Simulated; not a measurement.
# TaNbCN (R3m): equation of state

How stiff is TaNbCN in PBEsol, and what volume does it want? The cell is scaled to several volumes.

All numbers are computed with an electronic-structure code; they aren't measurements. Logs are shortened: lines on timing, memory, paths and dates and some standing lists are left out, and cuts for length are marked.

**1. Starting point**

It takes space group R3m (No. 160, trigonal). The conventional cell has a = 3.165 Å, b = 3.165 Å, c = 15.575 Å, α = 90.00°, β = 90.00°, γ = 120.00°. Around Ta (site symmetry 3m) lie 3 C at 2.17 Å and 3 N at 2.26 Å. Nb (site symmetry 3m) is surrounded by 3 C at 2.19 Å and 3 N at 2.35 Å. N (site symmetry 3m) is surrounded by 3 Ta at 2.26 Å and 3 Nb at 2.35 Å. Around C (site symmetry 3m) lie 3 Ta at 2.17 Å and 3 Nb at 2.19 Å.

The cell comes from a database or a generator and needn't be the stable form of this composition.

**2. Equation of state, PBEsol**

Potentials or basis: all-electron LAPW, scalar-relativistic.

No new run: the results of the series are fitted here.

What came out:

| Quantity | Value |
| --- | --- |
| Equilibrium volume | 10.86 Å³/atom |
| Bulk modulus at fixed shape and positions | 331 GPa |
| Pressure derivative of the bulk modulus | 4.3 |

Energy against volume, from the lowest point:
```tsv
volume (Å³/atom)	energy (meV/atom)
10.584	7.26
10.809	0.00
11.034	2.63
11.259	14.12
11.484	33.56
11.710	60.13
11.935	93.08
```

Caveat: the cell was scaled at fixed shape and fractional positions, which overstates the stiffness of a crystal with free parameters, most of all of layers and chains. The run has no spin-orbit coupling, so splittings on Ta are missing.

Timing: the PBEsol equation of state behind this (4 atoms in its input) took 12 min (wall time) on 2 threads of Arm Neoverse V2. The host was shared with other jobs. The program was a development build.
